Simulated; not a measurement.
**Molecular dynamics of Li7Nb4O4F20, charge -1**

Input:

```yaml
accuracy: low
crystal:
  lattice:
    - [2.463351, 4.3568, 4.651158]
    - [2.463351, -4.3568, 4.651158]
    - [10.08174, 0.0, 0.0]
  atoms:
    - { symbol: Li, position: [0.41194604, 0.13419784, 0.10885667] }
    - { symbol: Li, position: [0.07013887, 0.41852195, 0.15529984] }
    - { symbol: Nb, position: [-0.01536419, 0.00662183, 0.00315496] }
    - { symbol: O, position: [0.08969552, 0.1291439, 0.09267845] }
    - { symbol: F, position: [0.32924035, 0.36543701, 0.15980659] }
    - { symbol: F, position: [0.24524884, 0.98448185, 0.34422362] }
    - { symbol: F, position: [0.03425774, 0.70211674, 0.14221362] }
    - { symbol: F, position: [0.6920632, 0.04926721, 0.11841938] }
    - { symbol: F, position: [0.91592555, 0.28420323, 0.37486648] }
    - { symbol: Li, position: [0.38637867, 0.07544083, 0.63825644] }
    - { symbol: Li, position: [0.07766794, 0.36996547, 0.61380396] }
    - { symbol: Nb, position: [-0.00464713, 0.01604278, 0.51294839] }
    - { symbol: O, position: [0.13836262, 0.12099818, 0.58563677] }
    - { symbol: F, position: [0.35490177, 0.36794027, 0.65610834] }
    - { symbol: F, position: [0.25870032, 0.95251779, 0.8543279] }
    - { symbol: F, position: [0.0156981, 0.72280159, 0.66733055] }
    - { symbol: F, position: [0.69908968, 0.05212375, 0.63506376] }
    - { symbol: F, position: [0.94052173, 0.28980738, 0.85777985] }
    - { symbol: Li, position: [0.83269722, 0.61425622, 0.39294777] }
    - { symbol: Nb, position: [0.48730659, 0.52714944, 0.24851748] }
    - { symbol: O, position: [0.57138045, 0.64859708, 0.34312125] }
    - { symbol: F, position: [0.87740872, 0.84829555, 0.42811095] }
    - { symbol: F, position: [0.75228721, 0.44483689, 0.62039735] }
    - { symbol: F, position: [0.50466286, 0.23386103, 0.36941352] }
    - { symbol: F, position: [0.19008053, 0.53550661, 0.37049281] }
    - { symbol: F, position: [0.42301528, 0.79705926, 0.61859052] }
    - { symbol: Li, position: [0.86057507, 0.59448783, 0.87691544] }
    - { symbol: Li, position: [0.57733596, 0.93100031, 0.88239813] }
    - { symbol: Nb, position: [0.48752236, 0.54526655, 0.74943423] }
    - { symbol: O, position: [0.59357075, 0.6734615, 0.82433573] }
    - { symbol: F, position: [0.86325881, 0.87945972, 0.89665335] }
    - { symbol: F, position: [0.76495705, 0.4967925, 0.09294357] }
    - { symbol: F, position: [0.51221995, 0.24937916, 0.87913559] }
    - { symbol: F, position: [0.19753625, 0.53504599, 0.88716596] }
    - { symbol: F, position: [0.42103233, 0.78687011, 0.09909702] }
total_charge: -1
basis:
  ecutwfc: 420.0
kpoints:
  mp_grid: { grid: [2, 2, 1] }
hamiltonian:
  xc: pbe
scf:
  occupations: { method: fermi_dirac, width: 0.002 }
  lower_state_search: "off"
  max_iter: 100
md:
  timestep: 1
  n_steps: 200
  ensemble: nvt_langevin
  temperature: 800.0
  initial_velocities: maxwell_boltzmann
  seed: 785543
  friction: 0.02
```

Command:

```bash
$ dft run input.yaml --threads 2 --pin off --max-ram 5120MiB --backend cpu --events-out ev --progress --plain --runs-dir out
```

It goes on from the last frame of an earlier run, with new velocities.

Output, in part (step lines):

```
md step     0: t =     0.00 fs  T =   777.1 K  F+E_penalty+E_count = -38111.37595204 eV  E_kin = 3.515872 eV  (12 SCF iters)
md step     1: t =     1.00 fs  T =   819.0 K  F+E_penalty+E_count = -38111.35187542 eV  E_kin = 3.705145 eV  (10 SCF iters)
md step     2: t =     2.00 fs  T =   839.1 K  F+E_penalty+E_count = -38111.30775476 eV  E_kin = 3.796165 eV  (10 SCF iters)
md step     3: t =     3.00 fs  T =   734.6 K  F+E_penalty+E_count = -38111.25762393 eV  E_kin = 3.323488 eV  (10 SCF iters)
md step     4: t =     4.00 fs  T =   708.0 K  F+E_penalty+E_count = -38111.21498101 eV  E_kin = 3.203207 eV  (10 SCF iters)
md step     5: t =     5.00 fs  T =   730.6 K  F+E_penalty+E_count = -38111.18385990 eV  E_kin = 3.305236 eV  (7 SCF iters)
md step     6: t =     6.00 fs  T =   689.5 K  F+E_penalty+E_count = -38111.15998256 eV  E_kin = 3.119475 eV  (7 SCF iters)
md step     7: t =     7.00 fs  T =   650.3 K  F+E_penalty+E_count = -38111.14776852 eV  E_kin = 2.942142 eV  (8 SCF iters)
[... lines left out ...]
```

The steps, from the saved trajectory:

| time (fs) | T (K) | potential energy less start (eV) |
| --- | --- | --- |
| 0 | 777 | 0.000 |
| 6 | 690 | 0.216 |
| 12 | 670 | 0.207 |
| 18 | 600 | 0.236 |
| 24 | 648 | 0.574 |
| 30 | 621 | 0.934 |
| 36 | 565 | 1.070 |
| 42 | 551 | 1.112 |
| 48 | 575 | 1.043 |
| 54 | 543 | 1.004 |
| 60 | 525 | 1.080 |
| 66 | 658 | 0.806 |
| 72 | 749 | 0.572 |
| 78 | 722 | 0.557 |
| 84 | 734 | 0.523 |
| 90 | 881 | 0.487 |
| 96 | 799 | 0.592 |
| 102 | 740 | 0.697 |
| 108 | 675 | 0.931 |
| 114 | 734 | 1.152 |
| 120 | 676 | 1.044 |
| 126 | 791 | 1.027 |
| 132 | 791 | 1.004 |
| 138 | 835 | 0.735 |
| 144 | 781 | 0.825 |
| 150 | 742 | 1.041 |
| 156 | 816 | 1.327 |
| 162 | 760 | 1.705 |
| 168 | 720 | 1.847 |
| 174 | 723 | 1.711 |
| 180 | 789 | 1.492 |
| 186 | 815 | 1.281 |
| 192 | 859 | 1.004 |
| 198 | 935 | 1.197 |

All steps were run. A run of 0.2 ps of so small a system gives no equilibrium averages. The smearing is very narrow for this mesh. Limits of this set-up: coarse k mesh, no spin, though dangling bonds at a vacancy may carry it, a small cell, in which the defect meets its images, a typed lattice constant that wasn't relaxed here, low accuracy level, charged cell in a uniform background, uncorrected.

Mean squared displacements from the first frame to the last, about the centre of mass: Li 0.26 Å², Nb 0.04 Å², O 0.14 Å², F 0.11 Å².

Last frame:

```xyz
35
Lattice="2.4634 4.3568 4.6512 2.4634 -4.3568 4.6512 10.0817 0.0000 0.0000" Properties=species:S:1:pos:R:3
Li 2.713 1.702 2.143
Li 2.881 -1.354 2.347
Nb 0.204 -0.240 0.041
O 1.459 -0.086 1.257
F 3.499 0.046 3.341
F 6.919 -3.118 5.683
F 3.354 -3.037 3.633
F 3.216 2.793 3.462
F 6.769 2.903 5.673
Li 7.293 1.365 1.915
Li 7.268 -1.489 2.202
Nb 5.298 -0.163 -0.069
O 6.607 -0.206 1.137
F 8.856 -0.029 3.255
F 11.636 -3.018 5.366
F 8.403 -2.995 3.550
F 8.659 3.016 3.244
F 11.480 3.067 5.791
Li 7.413 1.013 7.167
Nb 5.121 -0.015 4.667
O 6.401 -0.012 5.794
F 8.523 -0.079 8.304
F 9.091 0.873 5.748
F 6.032 0.993 3.436
F 5.872 -1.660 3.549
F 9.297 -1.636 5.500
Li 12.332 0.760 7.337
Li 12.756 -1.770 6.619
Nb 10.326 -0.209 4.487
O 11.727 -0.072 5.545
F 13.801 0.038 7.936
F 4.191 1.391 5.488
F 10.834 1.326 3.434
F 10.856 -1.713 3.328
F 4.176 -1.461 5.672
```

Time of the run: 18 min on 2 threads of AMD EPYC 7B13 (Zen 3), on a shared host, peak memory 1.3 GiB.
